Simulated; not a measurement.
# Si: a line through an energy map

Aim: follow the energy of Si (Fd-3m, No. 227; 2 atoms in the cell) along one coordinate, volume per atom, with the other held at c/a of the conventional cell = 0.834.

Program: an electronic-structure code. Level of theory: DFT PBE, scalar-relativistic, plane waves, PAW. These are calculated values, not measurements.

74 further runs of the same task are left out: 1 that didn't finish, 73 set aside as unsound or not needed.

**1. The system as given**

The structure is cubic, space group Fd-3m (No. 227). Conventional cell: a = 5.470 Å, b = 5.470 Å, c = 5.470 Å, α = 90.00°, β = 90.00°, γ = 90.00°. Si (site symmetry -43m) has 4 Si at 2.37 Å as nearest neighbours.

Structure file:

```cif
data_structure
_symmetry_space_group_name_H-M 'Fd-3m:1'
_symmetry_Int_Tables_number 227
_cell_length_a 5.4695
_cell_length_b 5.4695
_cell_length_c 5.4695
_cell_angle_alpha 90.000
_cell_angle_beta 90.000
_cell_angle_gamma 90.000
_cell_volume 163.62
loop_
_atom_site_label
_atom_site_type_symbol
_atom_site_symmetry_multiplicity
_atom_site_Wyckoff_symbol
_atom_site_fract_x
_atom_site_fract_y
_atom_site_fract_z
_atom_site_occupancy
Si1 Si 8 a 0.50000 0.00000 0.50000 1
```

This cell was relaxed beforehand with the same method: volume 20.45 Å³/atom, gap on the mesh 0.62 eV.

**2. The scan**

The energy is mapped over volume and the cell's shape.

- volume per atom: 11 values from 18.00 to 22.91 Å³
- c/a of the conventional cell: 11 values from 0.834 to 1.200

Nothing else is relaxed (symmetry fixes all fractional coordinates). Energies count from the relaxed crystal. Points are written as (first, second).

**3. Point (18.00 Å³, 0.834)**

input.yaml

```yaml
crystal:
  lattice:
    - [0.0, 2.7846047332, 2.3212465056]
    - [2.7846047332, 0.0, 2.3212465056]
    - [2.7846047332, 2.7846047332, 0.0]
  atoms:
    - { symbol: Si, position: [0.5, 0.5, 0.5] }
    - { symbol: Si, position: [0.75, 0.75, 0.75] }
basis:
  ecutwfc: 420
kpoints:
  mp_grid: { grid: [10, 10, 10] }
hamiltonian:
  xc: pbe
  pseudopotentials: { kind: paw, paw: { folder: soft_1 } }
scf:
  occupations: { method: gaussian, width: 0.05 }
output:
  forces: true
  stress: true
  eigenvalues: true
  write_density: true
  write_potential: true
  elf: true
  volumetric_format: npy
```

Command:

```bash
dft run input.yaml --threads 1 --pin off --max-ram 2048MiB --backend cpu --events-out ev --progress --plain --runs-dir out
```

Log, shortened:

```text
Warning: RAYON_NUM_THREADS=1 ignored (pool sized by the plan → 1); use --threads N
[...]
Pseudopotentials: kind: paw
Pseudopotential: Si, paw, valence charge 4, recommended cutoff 420 eV (normal), <dir>
Functional definition: PBE
[...]
Crystal: 2 atoms, lattice volume = 35.998 Å³
Basis set: ecut = 420 eV, 699 PW (Γ), exchange–correlation on 50×50×54 points (8 copies of the dense FFT grid, shifted against one another)
Bands: 8, of which v1, the nominal top of the filled ones, is band 4 counted from 1 (3 counted from 0)
Symmetry: 16 space group operations
Space group: I41/amd (ITA 141), of the structure as read, at distance tolerance 3.3e-5 Å
k-points: 102 of 1000
[...]
SCF iter   1: F=—  HF=-1271.487227 eV  |F-HF|=—  |Δ(HF+E_count)|=         —  Δρ=5.08e-2  dr2=8.34e-1  ethr=3.10e-3  ⟨swp⟩=6.6  Hψ=7897  notcnv=0
[...]
SCF iter   6: F=-1271.266712 eV  HF=-1271.266712 eV  |F-HF|=1.52e-9  |Δ(HF+E_count)|=   5.65e-9  Δρ=2.54e-6  dr2=2.81e-9  ethr=1.25e-9  ⟨swp⟩=9.8  Hψ=5954  notcnv=0
[...]
SCF converged after 6 iterations
Free energy (F): -1271.266712 eV
[...]
E sigma→0 (E₀):  -1271.266593 eV
Entropy (-TS):   -0.000239 eV (-0.119 meV/atom)
Fermi energy:    7.357703 eV
[...]
--- Forces (eV/Å), atoms counted from 1 ---
  atom   1  Si     0.00000000     0.00000000     0.00000000
  atom   2  Si     0.00000000    -0.00000000     0.00000000
[...]
--- Stress (GPa, compression-positive) ---
        9.723917       0.000000       0.000000
        0.000000       9.723917       0.000000
        0.000000       0.000000      18.206345
  P = ⅓ Tr σ = 12.5514 GPa (125.514 kbar)
--- Band table (eV; the first three rows and the last of 102) ---
  k-point 0: bands = ["-5.3119", "7.0770", "7.0770", "8.1850", "9.7676", "10.4235", "10.4235", "11.7256"]
[...]
```

Wall time 0.95 s (1 thread of AMD EPYC 9R45 (Zen 5), shared host); peak memory 0.35 GiB.

The maps below are laid out on this run's own conventional cell (a, b, c = 3.938, 3.938, 4.642 Å).

Density in a lattice plane of the grid's cell (edges 3.94 and 4.64 Å, at 0.000 of the third edge), which holds Si.

Ten even steps from '0' (0.03 e/Å³) to '9' (0.60 e/Å³):
```
00000001111111000000
00000000000000000000
00000000000000000000
11110000000000000111
33221000000000001223
54432100000000012344
55543210000000123455
34444321110111234444
22345533221223355432
12357654433344567532
23579876655566789753
34689998755578999864
55789998643468999875
55667897532357987665
33445675321235765443
12233554322234553322
01112344443444432111
00001234555554321000
00000123445443210000
00000012233322100000
```
Columns run along the first of these edges and rows up along the second, over one cell in 20 and 20 even steps from the bottom left corner. Atoms in the plane (fractional): Si at (0.00, 0.50), Si at (0.50, 0.25).

ELF in the same plane.

Ten even steps from '0' (0.03) to '9' (0.95):
```
00000012344432100000
00000001122211000000
22110000000000000112
44321000000000001234
66542100000000012456
66654210000000124566
55544322100012234455
33344544322234454433
33235676544456765323
54357888766678887534
33579999876789999753
34799999865689999974
56899999743479999986
67899997533357999987
66788875345435788876
44567653233323567654
22344544333334454432
00122344555554432210
00001245666665421000
00000124566654210000
```
Columns run along the first of these edges and rows up along the second, over one cell in 20 and 20 even steps from the bottom left corner. Atoms in the plane (fractional): Si at (0.00, 0.50), Si at (0.50, 0.25).

Both are smooth fields of the valence electrons: close to the nuclei they are not physical.

Maxima of ELF outside the ion cores: 0.95 on the Si–Si line, 1.1 Å from Si.

On the map this point reads 178 meV/atom.

**4. The run at (18.49 Å³, 0.834)**

Edit input.yaml of step 3 so:

```diff
@@ -2,5 +2,5 @@
   lattice:
-    - [0.0, 2.7846047332, 2.3212465056]
-    - [2.7846047332, 0.0, 2.3212465056]
-    - [2.7846047332, 2.7846047332, 0.0]
+    - [0.0, 2.8096986, 2.3421647529]
+    - [2.8096986, 0.0, 2.3421647529]
+    - [2.8096986, 2.8096986, 0.0]
   atoms:
@@ -21,5 +21 @@
   eigenvalues: true
-  write_density: true
-  write_potential: true
-  elf: true
-  volumetric_format: npy
```

Command:

```bash
dft run input.yaml --threads 1 --pin off --max-ram 2048MiB --backend cpu --events-out ev --progress --plain --runs-dir out
```

Log, shortened:

```text
Warning: RAYON_NUM_THREADS=1 ignored (pool sized by the plan → 1); use --threads N
[...]
[... 3 set-up lines as earlier in the session ...]
[...]
Crystal: 2 atoms, lattice volume = 36.980 Å³
Basis set: ecut = 420 eV, 731 PW (Γ), exchange–correlation on 50×50×54 points (8 copies of the dense FFT grid, shifted against one another)
Bands: 8, of which v1, the nominal top of the filled ones, is band 4 counted from 1 (3 counted from 0)
[... 2 set-up lines as earlier in the session ...]
k-points: 102 of 1000
[...]
SCF iter   1: F=—  HF=-1271.537434 eV  |F-HF|=—  |Δ(HF+E_count)|=         —  Δρ=4.93e-2  dr2=8.05e-1  ethr=3.10e-3  ⟨swp⟩=6.6  Hψ=7900  notcnv=0
[...]
SCF iter   6: F=-1271.332589 eV  HF=-1271.332589 eV  |F-HF|=9.56e-10  |Δ(HF+E_count)|=   4.56e-8  Δρ=3.82e-6  dr2=6.23e-9  ethr=1.25e-9  ⟨swp⟩=6.0  Hψ=4449  notcnv=0
[...]
SCF converged after 6 iterations
Free energy (F): -1271.332589 eV
[...]
E sigma→0 (E₀):  -1271.332422 eV
Entropy (-TS):   -0.000334 eV (-0.167 meV/atom)
Fermi energy:    7.068989 eV
[...]
--- Forces (eV/Å), atoms counted from 1 ---
  atom   1  Si    -0.00000000    -0.00000000     0.00000000
  atom   2  Si     0.00000000     0.00000000     0.00000000
[...]
--- Stress (GPa, compression-positive) ---
        5.972041       0.000000       0.000000
        0.000000       5.972041       0.000000
        0.000000       0.000000      15.134205
  P = ⅓ Tr σ = 9.0261 GPa (90.261 kbar)
--- Band table (eV; the first three rows and the last of 102) ---
  k-point 0: bands = ["-5.4172", "6.7717", "6.7717", "7.8684", "9.4394", "10.1071", "10.1071", "11.0888"]
[...]
```

Run time: 0.69 s. Hardware: 1 thread of AMD EPYC 9R45 (Zen 5), shared host; peak memory 0.35 GiB.

On the map this point reads 145 meV/atom.

**5. The run at (18.98 Å³, 0.834)**

Edit input.yaml of step 4 so:

```diff
@@ -2,5 +2,5 @@
   lattice:
-    - [0.0, 2.8096986, 2.3421647529]
-    - [2.8096986, 0.0, 2.3421647529]
-    - [2.8096986, 2.8096986, 0.0]
+    - [0.0, 2.8343022881, 2.3626743873]
+    - [2.8343022881, 0.0, 2.3626743873]
+    - [2.8343022881, 2.8343022881, 0.0]
   atoms:
```

Command:

```bash
dft run input.yaml --threads 1 --pin off --max-ram 2048MiB --backend cpu --events-out ev --progress --plain --runs-dir out
```

Log, shortened:

```text
[...]
SCF converged after 6 iterations
Free energy (F): -1271.378166 eV
[...]
E sigma→0 (E₀):  -1271.378035 eV
Entropy (-TS):   -0.000263 eV (-0.132 meV/atom)
Fermi energy:    6.803218 eV
[...]
--- Forces (eV/Å), atoms counted from 1 ---
  atom   1  Si     0.00000000     0.00000000     0.00000000
  atom   2  Si     0.00000000     0.00000000     0.00000000
[...]
--- Stress (GPa, compression-positive) ---
        2.685892       0.000000       0.000000
        0.000000       2.685892       0.000000
        0.000000       0.000000      12.449195
  P = ⅓ Tr σ = 5.9403 GPa (59.403 kbar)
--- Band table (eV; the first three rows and the last of 102) ---
  k-point 0: bands = ["-5.5164", "6.4828", "6.4828", "7.5682", "9.1276", "9.8059", "9.8059", "10.4838"]
[...]
```

It took 0.8 s on 1 thread of AMD EPYC 9R45 (Zen 5), shared host; peak memory 0.35 GiB.

On the map this point reads 122 meV/atom.

**6. The run at (19.47 Å³, 0.834)**

Edit input.yaml of step 5 so:

```diff
@@ -2,5 +2,5 @@
   lattice:
-    - [0.0, 2.8343022881, 2.3626743873]
-    - [2.8343022881, 0.0, 2.3626743873]
-    - [2.8343022881, 2.8343022881, 0.0]
+    - [0.0, 2.8585350187, 2.3828747916]
+    - [2.8585350187, 0.0, 2.3828747916]
+    - [2.8585350187, 2.8585350187, 0.0]
   atoms:
```

Command:

```bash
dft run input.yaml --threads 1 --pin off --max-ram 2048MiB --backend cpu --events-out ev --progress --plain --runs-dir out
```

Log, shortened:

```text
[...]
SCF converged after 6 iterations
Free energy (F): -1271.406022 eV
[...]
E sigma→0 (E₀):  -1271.405933 eV
Entropy (-TS):   -0.000178 eV (-0.089 meV/atom)
Fermi energy:    6.546603 eV
[...]
--- Forces (eV/Å), atoms counted from 1 ---
  atom   1  Si    -0.00000000    -0.00000000     0.00000000
  atom   2  Si     0.00000000     0.00000000     0.00000000
[...]
--- Stress (GPa, compression-positive) ---
       -0.195298       0.000000       0.000000
        0.000000      -0.195298       0.000000
        0.000000       0.000000      10.006522
  P = ⅓ Tr σ = 3.2053 GPa (32.053 kbar)
--- Band table (eV; the first three rows and the last of 102) ---
  k-point 0: bands = ["-5.6115", "6.2068", "6.2068", "7.2809", "8.8290", "9.5169", "9.5169", "9.9048"]
[...]
```

Run time: 0.79 s. Hardware: 1 thread of AMD EPYC 9R45 (Zen 5), shared host; peak memory 0.35 GiB.

That is 108 meV/atom from the zero.

**7. The run at (19.96 Å³, 0.834)**

Edit input.yaml of step 6 so:

```diff
@@ -2,5 +2,5 @@
   lattice:
-    - [0.0, 2.8585350187, 2.3828747916]
-    - [2.8585350187, 0.0, 2.3828747916]
-    - [2.8585350187, 2.8585350187, 0.0]
+    - [0.0, 2.8823637136, 2.4027383916]
+    - [2.8823637136, 0.0, 2.4027383916]
+    - [2.8823637136, 2.8823637136, 0.0]
   atoms:
```

Command:

```bash
dft run input.yaml --threads 1 --pin off --max-ram 2048MiB --backend cpu --events-out ev --progress --plain --runs-dir out
```

Log, shortened:

```text
[...]
SCF converged after 7 iterations
Free energy (F): -1271.418123 eV
[...]
E sigma→0 (E₀):  -1271.418026 eV
Entropy (-TS):   -0.000195 eV (-0.097 meV/atom)
Fermi energy:    6.305625 eV
[...]
--- Forces (eV/Å), atoms counted from 1 ---
  atom   1  Si    -0.00000000     0.00000000     0.00000000
  atom   2  Si     0.00000000    -0.00000000    -0.00000000
[...]
--- Stress (GPa, compression-positive) ---
       -2.717285       0.000000      -0.000000
        0.000000      -2.717285      -0.000000
       -0.000000      -0.000000       7.820615
  P = ⅓ Tr σ = 0.7953 GPa (7.953 kbar)
--- Band table (eV; the first three rows and the last of 102) ---
  k-point 0: bands = ["-5.7021", "5.9437", "5.9437", "7.0066", "8.5437", "9.2401", "9.2401", "9.3516"]
[...]
```

Run time: 0.76 s. Hardware: 1 thread of AMD EPYC 9R45 (Zen 5), shared host; peak memory 0.36 GiB.

Energy on the map's scale: 102 meV/atom.

**8. The run at (20.45 Å³, 0.834)**

Edit input.yaml of step 7 so:

```diff
@@ -2,5 +2,5 @@
   lattice:
-    - [0.0, 2.8823637136, 2.4027383916]
-    - [2.8823637136, 0.0, 2.4027383916]
-    - [2.8823637136, 2.8823637136, 0.0]
+    - [0.0, 2.9058069202, 2.4222806487]
+    - [2.9058069202, 0.0, 2.4222806487]
+    - [2.9058069202, 2.9058069202, 0.0]
   atoms:
```

Command:

```bash
dft run input.yaml --threads 1 --pin off --max-ram 2048MiB --backend cpu --events-out ev --progress --plain --runs-dir out
```

Log, shortened:

```text
Warning: RAYON_NUM_THREADS=1 ignored (pool sized by the plan → 1); use --threads N
[...]
[... 3 set-up lines as earlier in the session ...]
[...]
Crystal: 2 atoms, lattice volume = 40.906 Å³
Basis set: ecut = 420 eV, 805 PW (Γ), exchange–correlation on 54×54×60 points (8 copies of the dense FFT grid, shifted against one another)
Bands: 8, of which v1, the nominal top of the filled ones, is band 4 counted from 1 (3 counted from 0)
[... 1 set-up line as earlier in the session ...]
Space group: I41/amd (ITA 141), of the structure as read, at distance tolerance 3.4e-5 Å
k-points: 102 of 1000
[...]
SCF iter   1: F=—  HF=-1271.569347 eV  |F-HF|=—  |Δ(HF+E_count)|=         —  Δρ=4.36e-2  dr2=7.01e-1  ethr=3.10e-3  ⟨swp⟩=6.6  Hψ=7907  notcnv=0
[...]
SCF iter   6: F=-1271.416377 eV  HF=-1271.416377 eV  |F-HF|=7.81e-10  |Δ(HF+E_count)|=   1.20e-7  Δρ=9.96e-7  dr2=3.22e-10  ethr=8.31e-10  ⟨swp⟩=2.4  Hψ=2899  notcnv=0
[...]
SCF converged after 6 iterations
Free energy (F): -1271.416377 eV
[...]
E sigma→0 (E₀):  -1271.416219 eV
Entropy (-TS):   -0.000316 eV (-0.158 meV/atom)
Fermi energy:    6.077337 eV
[...]
--- Forces (eV/Å), atoms counted from 1 ---
  atom   1  Si    -0.00000000    -0.00000000     0.00000000
  atom   2  Si     0.00000000    -0.00000000    -0.00000000
[...]
--- Stress (GPa, compression-positive) ---
       -4.923933       0.000000      -0.000000
        0.000000      -4.923933      -0.000000
       -0.000000      -0.000000       5.895307
  P = ⅓ Tr σ = -1.3175 GPa (-13.175 kbar)
--- Band table (eV; the first three rows and the last of 102) ---
  k-point 0: bands = ["-5.7883", "5.6932", "5.6932", "6.7448", "8.2709", "8.8234", "8.9750", "8.9750"]
[...]
```

It took 0.84 s on 1 thread of AMD EPYC 9R45 (Zen 5), shared host; peak memory 0.35 GiB.

That is 103 meV/atom from the zero.

**9. Point (20.94 Å³, 0.834)**

Edit input.yaml of step 8 so:

```diff
@@ -2,5 +2,5 @@
   lattice:
-    - [0.0, 2.9058069202, 2.4222806487]
-    - [2.9058069202, 0.0, 2.4222806487]
-    - [2.9058069202, 2.9058069202, 0.0]
+    - [0.0, 2.9288736785, 2.4415090984]
+    - [2.9288736785, 0.0, 2.4415090984]
+    - [2.9288736785, 2.9288736785, 0.0]
   atoms:
```

Command:

```bash
dft run input.yaml --threads 1 --pin off --max-ram 2048MiB --backend cpu --events-out ev --progress --plain --runs-dir out
```

Log, shortened:

```text
[...]
SCF converged after 6 iterations
Free energy (F): -1271.402524 eV
[...]
E sigma→0 (E₀):  -1271.402288 eV
Entropy (-TS):   -0.000472 eV (-0.236 meV/atom)
Fermi energy:    5.855502 eV
[...]
--- Forces (eV/Å), atoms counted from 1 ---
  atom   1  Si     0.00000000     0.00000000     0.00000000
  atom   2  Si     0.00000000     0.00000000     0.00000000
[...]
--- Stress (GPa, compression-positive) ---
       -6.855742       0.000000       0.000000
        0.000000      -6.855742       0.000000
        0.000000       0.000000       4.228288
  P = ⅓ Tr σ = -3.1611 GPa (-31.611 kbar)
--- Band table (eV; the first three rows and the last of 102) ---
  k-point 0: bands = ["-5.8701", "5.4548", "5.4548", "6.4951", "8.0101", "8.3191", "8.7212", "8.7212"]
[...]
```

It took 0.78 s on 1 thread of AMD EPYC 9R45 (Zen 5), shared host; peak memory 0.36 GiB.

Energy on the map's scale: 110 meV/atom.

**10. The run at (21.43 Å³, 0.834)**

Edit input.yaml of step 9 so:

```diff
@@ -2,5 +2,5 @@
   lattice:
-    - [0.0, 2.9288736785, 2.4415090984]
-    - [2.9288736785, 0.0, 2.4415090984]
-    - [2.9288736785, 2.9288736785, 0.0]
+    - [0.0, 2.9515847692, 2.4604410636]
+    - [2.9515847692, 0.0, 2.4604410636]
+    - [2.9515847692, 2.9515847692, 0.0]
   atoms:
```

Command:

```bash
dft run input.yaml --threads 1 --pin off --max-ram 2048MiB --backend cpu --events-out ev --progress --plain --runs-dir out
```

Log, shortened:

```text
Warning: RAYON_NUM_THREADS=1 ignored (pool sized by the plan → 1); use --threads N
[...]
[... 3 set-up lines as earlier in the session ...]
[...]
Crystal: 2 atoms, lattice volume = 42.870 Å³
Basis set: ecut = 420 eV, 853 PW (Γ), exchange–correlation on 54×54×60 points (8 copies of the dense FFT grid, shifted against one another)
Bands: 8, of which v1, the nominal top of the filled ones, is band 4 counted from 1 (3 counted from 0)
[... 1 set-up line as earlier in the session ...]
Space group: I41/amd (ITA 141), of the structure as read, at distance tolerance 3.5e-5 Å
k-points: 102 of 1000
[...]
SCF iter   1: F=—  HF=-1271.510715 eV  |F-HF|=—  |Δ(HF+E_count)|=         —  Δρ=4.10e-2  dr2=6.53e-1  ethr=3.10e-3  ⟨swp⟩=6.5  Hψ=7893  notcnv=0
[...]
SCF iter   6: F=-1271.378112 eV  HF=-1271.378112 eV  |F-HF|=5.98e-9  |Δ(HF+E_count)|=   2.31e-7  Δρ=9.10e-6  dr2=3.18e-8  ethr=1.25e-9  ⟨swp⟩=4.5  Hψ=3973  notcnv=0
[...]
SCF converged after 6 iterations
Free energy (F): -1271.378112 eV
[...]
E sigma→0 (E₀):  -1271.377827 eV
Entropy (-TS):   -0.000571 eV (-0.286 meV/atom)
Fermi energy:    5.641673 eV
[...]
--- Forces (eV/Å), atoms counted from 1 ---
  atom   1  Si     0.00000000     0.00000000     0.00000000
  atom   2  Si    -0.00000000    -0.00000000     0.00000000
[...]
--- Stress (GPa, compression-positive) ---
       -8.541571       0.000000       0.000000
        0.000000      -8.541571       0.000000
        0.000000       0.000000       2.781047
  P = ⅓ Tr σ = -4.7674 GPa (-47.674 kbar)
--- Band table (eV; the first three rows and the last of 102) ---
  k-point 0: bands = ["-5.9477", "5.2277", "5.2277", "6.2567", "7.7604", "7.8370", "8.4777", "8.4777"]
[...]
```

Run time: 0.76 s. Hardware: 1 thread of AMD EPYC 9R45 (Zen 5), shared host; peak memory 0.35 GiB.

That is 122 meV/atom from the zero.

**11. Changed: mp_grid.grid [8, 8, 8], occupations.method tetrahedron, ecutwfc left out, width left out**

input.yaml

```yaml
crystal:
  lattice:
    - [0.0, 2.9515847692, 2.4604410636]
    - [2.9515847692, 0.0, 2.4604410636]
    - [2.9515847692, 2.9515847692, 0.0]
  atoms:
    - { symbol: Si, position: [0.5, 0.5, 0.5] }
    - { symbol: Si, position: [0.75, 0.75, 0.75] }
kpoints:
  mp_grid: { grid: [8, 8, 8] }
hamiltonian:
  xc: pbe
  pseudopotentials: { kind: paw, paw: { folder: soft_1 } }
scf:
  occupations: { method: tetrahedron }
output:
  forces: true
  eigenvalues: true
  stress: true
```

Command:

```bash
dft run input.yaml --threads 1 --pin off --max-ram 2048MiB --backend cpu --events-out ev --progress --plain --runs-dir out
```

Log, shortened:

```text
Warning: output.forces, output.stress, relax.cell or npt_langevin: where a Kohn–Sham band that disperses or a degenerate level is filled in part under the method tetrahedron, the forces or the stress that this run publishes need not agree with its energy (scf.occupations.method in the [...]
Warning: RAYON_NUM_THREADS=1 ignored (pool sized by the plan → 1); use --threads N
[...]
[... 3 set-up lines as earlier in the session ...]
[...]
Crystal: 2 atoms, lattice volume = 42.870 Å³
Basis set: ecut = 420 eV, 853 PW (Γ), exchange–correlation on 54×54×60 points (8 copies of the dense FFT grid, shifted against one another)
Bands: 8, of which v1, the nominal top of the filled ones, is band 4 counted from 1 (3 counted from 0)
[... 2 set-up lines as earlier in the session ...]
k-points: 59 of 512
[...]
SCF iter   1: F=—  HF=-1271.508937 eV  |F-HF|=—  |Δ(HF+E_count)|=         —  Δρ=4.13e-2  dr2=6.64e-1  ethr=3.10e-3  ⟨swp⟩=6.6  Hψ=4531  notcnv=0
[...]
SCF iter   6: F=-1271.377286 eV  HF=-1271.377286 eV  |F-HF|=1.68e-9  |Δ(HF+E_count)|=   2.12e-6  Δρ=1.37e-6  dr2=5.38e-10  ethr=9.22e-10  ⟨swp⟩=2.4  Hψ=2089  notcnv=0
[...]
SCF converged after 6 iterations
Stability not checked: this state was not tested for a lower state beside it, because cold or Methfessel-Paxton smearing, or corrected tetrahedra, fill the levels in a way that the test cannot read (fill_not_monotonic; see scf.lower_state_search)
Free energy (F): -1271.377286 eV
[...]
E sigma→0 (E₀):  -1271.377286 eV
Entropy (-TS):   -0.000002 eV (-0.001 meV/atom)
Fermi energy:    5.680724 eV
[...]
--- Forces (eV/Å), atoms counted from 1 ---
  atom   1  Si    -0.00000000    -0.00000000     0.00000000
  atom   2  Si    -0.00000000    -0.00000000     0.00000000
[...]
--- Stress (GPa, compression-positive) ---
       -8.688056       0.000000       0.000000
        0.000000      -8.688056       0.000000
        0.000000       0.000000       3.456695
  P = ⅓ Tr σ = -4.6398 GPa (-46.398 kbar)
--- Band table (eV; the first three rows and the last of 59) ---
  k-point 0: bands = ["-5.9394", "5.2385", "5.2385", "6.2659", "7.7660", "7.8479", "8.4842", "8.4842"]
[...]
```

It took 0.53 s on 1 thread of AMD EPYC 9R45 (Zen 5), shared host; peak memory 0.33 GiB.

| run | ending | energy change | pressure (GPa) | gap (eV) | force (eV/Å) | cycles | time |
| --- | --- | --- | --- | --- | --- | --- | --- |
| step 10 | converged | 0 | -4.8 | 0.00 | 0.00 | 6 | 0.76 s |
| variant | converged | +0.3 meV/atom (σ→0) | -4.6 | 0.00 | 0.00 | 6 | 0.53 s |

Changing the k-point mesh and smearing hardly moves the energy: +0.3 meV/atom.

[end of part 1 of 2]
